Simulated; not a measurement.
# MoH+ (quintet): trial inputs and their diagnosis

4 inputs are run for MoH+ (quintet) as typed; the log has to tell whether the result can be used and what must change.

Method: the settings change from run to run; program: unnamed code, Gaussian basis.

7 further runs of the same task are left out: 2 for a known fault of the program, 2 that didn't finish, 3 set aside as unsound or not needed.

## Step 1: The geometry

The geometry is a PBE0/def2-TZVP stationary point (not a proven minimum). No spin-orbit coupling is included. Elements past krypton take def2 core potentials.

2 atoms, charge 1, spin multiplicity 5.

Atoms are counted from 1 here; the program's logs count them from 0.

Bond lengths: Mo1–H2 1.666 Å.

## Step 2: Input 1

Contents of in.yaml:

```yaml
crystal:
  periodic: [false, false, false]
  atoms:
    - {symbol: Mo, position_ang: [0.000000, 0.000000, 0.000000]}
    - {symbol: H, position_ang: [0.000000, 0.000000, 1.666200]}
basis:
  gaussian: {orbitals: def2-TZVP}
total_charge: 1
magnetization: {spin_polarized: false, initial_magnetization: 4}
correlation: {method: fic_mrcisd_q, electrons: outside_noble_gas, active_space: {window: {electrons: 7, orbitals: 6}}}
scf: {omitted_lower_state_checks: [cluster_reference]}
```

The run is started by

```console
> dft run in.yaml --threads 1 --pin off --events-out ev --progress --plain --max-ram 2393MiB
```

Output:

```text
Functional definition: HF
  name "HF"
  cite "Fock, Z. Phys. 61, 126 (1930) doi:10.1007/BF01340294"
  parent pbe
  exchange = exact_x
  correlation = 0
these checks for a lower state are left out or cut short: cluster_reference
407 factors; integrals over basis functions are off by at most 1.1e-3 eV
mean field evaluation 1: about -1844.4246 eV, gradient 1.6e1 eV
mean field evaluation 2: about -1844.4281 eV, gradient 1.6e1 eV
mean field evaluation 4: about -1845.1557 eV, gradient 1.8e0 eV
mean field evaluation 8: about -1845.1697 eV, gradient 9.6e-2 eV
mean field evaluation 16: about -1845.1821 eV, gradient 7.3e-1 eV
mean field evaluation 32: about -1846.2403 eV, gradient 8.9e-6 eV
mean field evaluation 64: about -1846.0940 eV, gradient 6.4e0 eV
mean field evaluation 96: about -1845.3071 eV, gradient 6.9e-1 eV
mean field evaluation 128: about -1845.1698 eV, gradient 3.1e-6 eV
mean field -1846.24030158 eV, -67.8480796565 hartree, gradient 7.6e-6 eV, S^2 6.000000; 15 other end points of the search recorded, 0 dependent functions left out
reference -1846.24030158 eV, -67.8480796565 hartree; 9, 5 occupied and 37, 41 virtual orbitals, 407 factors
Error: 7 electrons in 6 orbitals form no window around the highest filled level of the reference
```

Run time: 0.67 s. Hardware: 1 thread of Arm Neoverse V2, shared host.

Diagnosis: The run stopped with an error. The active window can't be built from these electrons and orbitals. Cure: choose counts that fit the spin, the electrons and the basis.

## Step 3: Input 2

Contents of in.yaml:

```yaml
crystal:
  periodic: [false, false, false]
  atoms:
    - {symbol: Mo, position_ang: [0.000000, 0.000000, 0.000000]}
    - {symbol: H, position_ang: [0.000000, 0.000000, 1.666200]}
basis:
  gaussian: {orbitals: def2-TZVP}
total_charge: 1
magnetization: {spin_polarized: false, initial_magnetization: 4}
correlation: {active_space: {window: {electrons: 6, orbitals: 6}, states: [{multiplicity: 5, weights: []}]}}
```

Launched as before.

Output:

```text
Error: set 0 has no weights, but each of its states needs one positive weight
```

It took 0.03 s on 1 thread of Arm Neoverse V2, shared host.

**Diagnosis.** The run was refused. The list of states asked for (weights, spin or count) can't be met. To mend it, mend what the message names.

## Step 4: Input 3

Contents of in.yaml:

```yaml
crystal:
  periodic: [false, false, false]
  atoms:
    - {symbol: Mo, position_ang: [0.000000, 0.000000, 0.000000]}
    - {symbol: H, position_ang: [0.000000, 0.000000, 1.666200]}
basis:
  gaussian: {orbitals: def2-mTZVP}
total_charge: 1
magnetization: {spin_polarized: false, initial_magnetization: 4}
correlation: {method: mp2, electrons: outside_noble_gas}
symmetry: c1
output: {forces: true}
```

Launched as before.

Output:

```text
Error: YAML parse error: error: line 11 column 1: unknown field `symmetry`, expected one of crystal, accuracy, basis, kpoints, hamiltonian, magnetization, projection, total_charge, correlation, batch, efield, external_charges, scf, relax, neb, saddle, md, ramp, phonons, dielectric, real_time, elastic, magnetic_configurations, gw, evaluate, workflow, output, checkpoint, execution
  --> <input>:11:1
   |
 9 | magnetization: {spin_polarized: false, initial_magnetization: 4}
10 | correlation: {method: mp2, electrons: outside_noble_gas}
11 | symmetry: c1
   | ^ unknown field `symmetry`, expected one of crystal, accuracy, basis, kpoints, hamiltonian, magnetization, projection, total_charge, correlation, batch, efield, external_charges, scf, relax, neb, saddle, md, ramp, phonons, dielectric, real_time, elastic, magnetic_configurations, gw, evaluate, workflow, output, checkpoint, execution
12 | output: {forces: true}
   |
```

Wall time 0.03 s (1 thread of Arm Neoverse V2, shared host).

**Diagnosis.** The run was refused. The input holds a key that the program doesn't read here. To mend it, remove it or spell it as the reference does.

## Step 5: Input 4

Contents of in.yaml:

```yaml
crystal:
  periodic: [false, false, false]
  atoms:
    - {symbol: Mo, position_ang: [0.000000, 0.000000, 0.000000]}
    - {symbol: H, position_ang: [0.000000, 0.000000, 1.666200]}
basis:
  gaussian: {orbitals: def2-SVPD}
total_charge: 1
magnetization: {spin_polarized: false, initial_magnetization: 4}
correlation: {method: sc_nevpt2, electrons: outside_noble_gas, active_space: {window: {electrons: 12, orbitals: 14}}}
```

The command is unchanged.

Output:

```text
Functional definition: HF
  name "HF"
  cite "Fock, Z. Phys. 61, 126 (1930) doi:10.1007/BF01340294"
  parent pbe
  exchange = exact_x
  correlation = 0
408 factors; integrals over basis functions are off by at most 1.2e-3 eV
mean field evaluation 1: about -1843.9338 eV, gradient 1.5e1 eV
mean field evaluation 2: about -1843.9365 eV, gradient 1.5e1 eV
mean field evaluation 4: about -1844.5963 eV, gradient 1.6e0 eV
mean field evaluation 8: about -1844.6098 eV, gradient 1.2e-1 eV
mean field evaluation 16: about -1844.6224 eV, gradient 7.1e-1 eV
mean field evaluation 32: about -1845.2672 eV, gradient 6.6e0 eV
mean field evaluation 64: about -1845.1372 eV, gradient 4.5e0 eV
mean field evaluation 96: about -1844.7588 eV, gradient 6.6e-5 eV
mean field -1845.67302749 eV, -67.8272327180 hartree, gradient 1.6e-6 eV, S^2 6.000000; 14 other end points of the search recorded, 0 dependent functions left out
reference -1845.67302749 eV, -67.8272327180 hartree; 9, 5 occupied and 33, 37 virtual orbitals, 408 factors
```

Run time: 99 s. Hardware: 1 thread of Arm Neoverse V2, shared host.

Diagnosis: The run was cut at its time limit. The job is too large for the time given. Cure: a smaller basis or space, or a lower level; a longer limit helps only where the log shows it near its end.

## Step 6: Summary

```
input                    level                  ended                                                               cause    time
    1  MRCISD+Q(7,6)/def2-TZVP    stopped by an error  the active window can't be built from these electrons and orbitals  0.67 s
    2    CASSCF(6,6)/def2-TZVP                refused  the list of states asked for (weights, spin or count) can't be met  0.03 s
    3   MP2 on ROHF/def2-mTZVP                refused            the input holds a key that the program doesn't read here  0.03 s
    4  NEVPT2(12,14)/def2-SVPD  cut at its time limit                             the job is too large for the time given    99 s
```

1 stopped by an error, 2 refused, 1 cut at its time limit.
